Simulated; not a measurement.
**C₄H₈Si: Born-Oppenheimer dynamics**

What does C₄H₈Si do in its first 30 fs at constant energy, with the temperature set to 300 K?

Method: PBE/6-31G*; program: unnamed code, Gaussian basis.

### Step 1. The relaxed structure

The structure was relaxed beforehand with PBE0-D4 in a triple-zeta def2 set.

SMILES `C=CC1C[SiH2]1`, 13 atoms, charge 0, spin multiplicity 1.

Atoms are counted from 1 here; the program's logs count them from 0.

Bond lengths: C1–C2 1.330 Å, C1–H6 1.083 Å, C1–H7 1.084 Å, C2–C3 1.470 Å, C2–H8 1.088 Å, C3–C4 1.534 Å, C3–Si5 1.871 Å, C3–H9 1.088 Å, C4–Si5 1.846 Å, C4–H10 1.084 Å, C4–H11 1.085 Å, Si5–H12 1.479 Å, Si5–H13 1.476 Å. Angles: C2–C1–H6 120.8°, C2–C1–H7 122.5°, H6–C1–H7 116.7°, C1–C2–C3 127.2°, C1–C2–H8 118.3°, C3–C2–H8 114.5°, C2–C3–C4 120.9°, C2–C3–Si5 119.3°, C2–C3–H9 114.1°, C4–C3–Si5 64.8°, C4–C3–H9 114.6°, Si5–C3–H9 114.5°, C3–C4–Si5 66.5°, C3–C4–H10 116.7°, C3–C4–H11 115.5°, Si5–C4–H10 119.3°, Si5–C4–H11 118.7°, H10–C4–H11 112.6° and more.

### Step 2. The run

Input file in.yaml:

```yaml
crystal:
  periodic: [false, false, false]
  atoms:
    - {symbol: C, position_ang: [-1.671742, 0.966225, -0.532924]}
    - {symbol: C, position_ang: [-1.315455, -0.115356, 0.154855]}
    - {symbol: C, position_ang: [-0.017598, -0.804114, 0.118094]}
    - {symbol: C, position_ang: [1.120151, -0.293677, -0.775590]}
    - {symbol: Si, position_ang: [1.439335, -0.061740, 1.027592]}
    - {symbol: H, position_ang: [-2.651456, 1.408421, -0.401981]}
    - {symbol: H, position_ang: [-1.011530, 1.447140, -1.245827]}
    - {symbol: H, position_ang: [-2.033620, -0.544302, 0.850690]}
    - {symbol: H, position_ang: [-0.088250, -1.887223, 0.187921]}
    - {symbol: H, position_ang: [0.903532, 0.571692, -1.392312]}
    - {symbol: H, position_ang: [1.674144, -1.058548, -1.309392]}
    - {symbol: H, position_ang: [2.413221, -0.940259, 1.711301]}
    - {symbol: H, position_ang: [1.259670, 1.276941, 1.622473]}
basis:
  gaussian: {orbitals: "6-31G*"}
hamiltonian: {xc: {name: PBE}}
md: {timestep: 1 fs, n_steps: 30, ensemble: nve, temperature: 300, initial_velocities: maxwell_boltzmann, seed: 900}
```

The run is started by

```console
$ dft run in.yaml --threads 4 --pin off --events-out ev --progress --plain --max-ram 10444MiB
```

Log (excerpt; [...] marks lines left out):

```text
Functional definition: PBE
  name "PBE"
  cite "Perdew, Burke & Ernzerhof, Phys. Rev. Lett. 77, 3865 (1996) doi:10.1103/PhysRevLett.77.3865"
  parent pbe
[...]
1218 factors; their error is unknown
[...]
mean field -12143.59144539 eV, -446.2687543960 hartree, gradient 4.2e-5 eV, S^2 0.000000; 0 other end points of the search recorded, 0 dependent functions left out
[...]
reference -12143.59147737 eV, -446.2687555716 hartree; 23, 23 occupied and 72, 72 virtual orbitals, 1218 factors
md step     0: t =     0.00 fs  T =   300.0 K  F+E_penalty+E_count = -12143.59144539 eV  E_kin = 0.426558 eV  conserved = -12143.16488739 eV  (30 SCF iters)
[...]
md step     7: t =     7.00 fs  T =   135.1 K  F+E_penalty+E_count = -12143.35155923 eV  E_kin = 0.192034 eV  conserved = -12143.15952567 eV  (33 SCF iters)
[...]
md step    14: t =    14.00 fs  T =    97.6 K  F+E_penalty+E_count = -12143.29487193 eV  E_kin = 0.138787 eV  conserved = -12143.15608504 eV  (33 SCF iters)
[...]
md step    21: t =    21.00 fs  T =   226.8 K  F+E_penalty+E_count = -12143.48593944 eV  E_kin = 0.322488 eV  conserved = -12143.16345146 eV  (33 SCF iters)
[...]
md step    28: t =    28.00 fs  T =   161.6 K  F+E_penalty+E_count = -12143.39089772 eV  E_kin = 0.229704 eV  conserved = -12143.16119331 eV  (33 SCF iters)
[...]
md step    29: t =    29.00 fs  T =   126.2 K  F+E_penalty+E_count = -12143.33631798 eV  E_kin = 0.179444 eV  conserved = -12143.15687446 eV  (33 SCF iters)
[...]
md step    30: t =    30.00 fs  T =   117.7 K  F+E_penalty+E_count = -12143.32212019 eV  E_kin = 0.167372 eV  conserved = -12143.15474856 eV  (53 SCF iters)
Total energy: -12143.32215216 eV, -446.2588580523 hartree
Atom 0 at    -1.646011     0.966190    -0.527642 Å, force     1.083109    -1.118076     0.807737 eV/Å
Atom 1 at    -1.268389    -0.114130     0.191687 Å, force    -0.396336     0.934175    -1.497272 eV/Å
Atom 2 at    -0.038872    -0.856639     0.029359 Å, force     0.394091    -1.450501     1.159212 eV/Å
Atom 3 at     1.077312    -0.323212    -0.778967 Å, force     1.268505     1.116262    -0.959330 eV/Å
Atom 4 at     1.425033    -0.034883     1.039428 Å, force    -0.348386    -0.234163     0.101447 eV/Å
Atom 5 at    -2.519195     1.505015    -0.297859 Å, force    -1.371762     0.764034     0.187071 eV/Å
Atom 6 at    -0.950833     1.366515    -1.218735 Å, force     0.536010     0.739045    -1.100734 eV/Å
Atom 7 at    -1.964943    -0.476084     0.888344 Å, force    -1.015444    -0.810943     1.371371 eV/Å
Atom 8 at    -0.118883    -1.974354     0.092527 Å, force     0.049908     0.715070     0.081149 eV/Å
Atom 9 at     0.893245     0.612988    -1.350568 Å, force     0.173267    -0.616543    -0.034516 eV/Å
Atom 10 at     1.798712    -1.015392    -1.243670 Å, force    -0.416515     0.058518    -0.154446 eV/Å
Atom 11 at     2.439650    -0.817536     1.772107 Å, force     0.237183    -0.323613     0.011067 eV/Å
Atom 12 at     1.182955     1.288024     1.646720 Å, force    -0.193628     0.226736     0.027244 eV/Å
Dipole moment:     0.101134    -0.095825    -0.007283 e Å
```

Run time: 36 s. Hardware: 4 threads of Arm Neoverse V1, shared host.

### Step 3. The trajectory

One row in 2; energies are counted from the first frame:

```
time (fs)  T (K)  potential (meV)  conserved (meV)  C3–C4 (Å)
      0.0    300              0.0             0.00      1.534
      2.0    235             99.3             7.20      1.558
      4.0    186            168.3             6.88      1.578
      6.0    173            183.9             3.13      1.593
      8.0     98            296.5             9.63      1.604
     10.0    133            240.6             3.28      1.611
     12.0    123            257.4             5.40      1.609
     14.0     98            296.6             8.80      1.597
     16.0    169            189.7             3.14      1.577
     18.0    162            202.9             5.99      1.553
     20.0    180            177.3             7.30      1.531
     22.0    237             91.3             1.21      1.511
     24.0    170            193.2             8.61      1.493
     26.0    176            181.2             5.05      1.478
     28.0    162            200.5             3.69      1.472
     30.0    118            269.3            10.14      1.478
```

Positions (Å) and forces (eV/Å) at 30.0 fs:

```xyz
13

C    -1.646    0.966   -0.528    1.083   -1.118    0.808
C    -1.268   -0.114    0.192   -0.396    0.934   -1.497
C    -0.039   -0.857    0.029    0.394   -1.451    1.159
C     1.077   -0.323   -0.779    1.269    1.116   -0.959
Si    1.425   -0.035    1.039   -0.348   -0.234    0.101
H    -2.519    1.505   -0.298   -1.372    0.764    0.187
H    -0.951    1.367   -1.219    0.536    0.739   -1.101
H    -1.965   -0.476    0.888   -1.015   -0.811    1.371
H    -0.119   -1.974    0.093    0.050    0.715    0.081
H     0.893    0.613   -1.351    0.173   -0.617   -0.035
H     1.799   -1.015   -1.244   -0.417    0.059   -0.154
H     2.440   -0.818    1.772    0.237   -0.324    0.011
H     1.183    1.288    1.647   -0.194    0.227    0.027
```

### Step 4. Summary of results

```
                              quantity                          value
                                length             30 steps of 1.0 fs
     temperature, first and last frame                     300, 118 K
              temperature, second half  mean 171 K, from 118 to 237 K
                swing of the potential                        301 meV
largest change of the conserved energy                      10.14 meV
                        range of C3–C4               1.472 to 1.611 Å
```

The conserved energy moves by 10.14 meV, 3.4 % of the potential's swing. C3–C4 swings most, by 0.14 Å; no bond breaks. A run of 30 fs gives no averages.
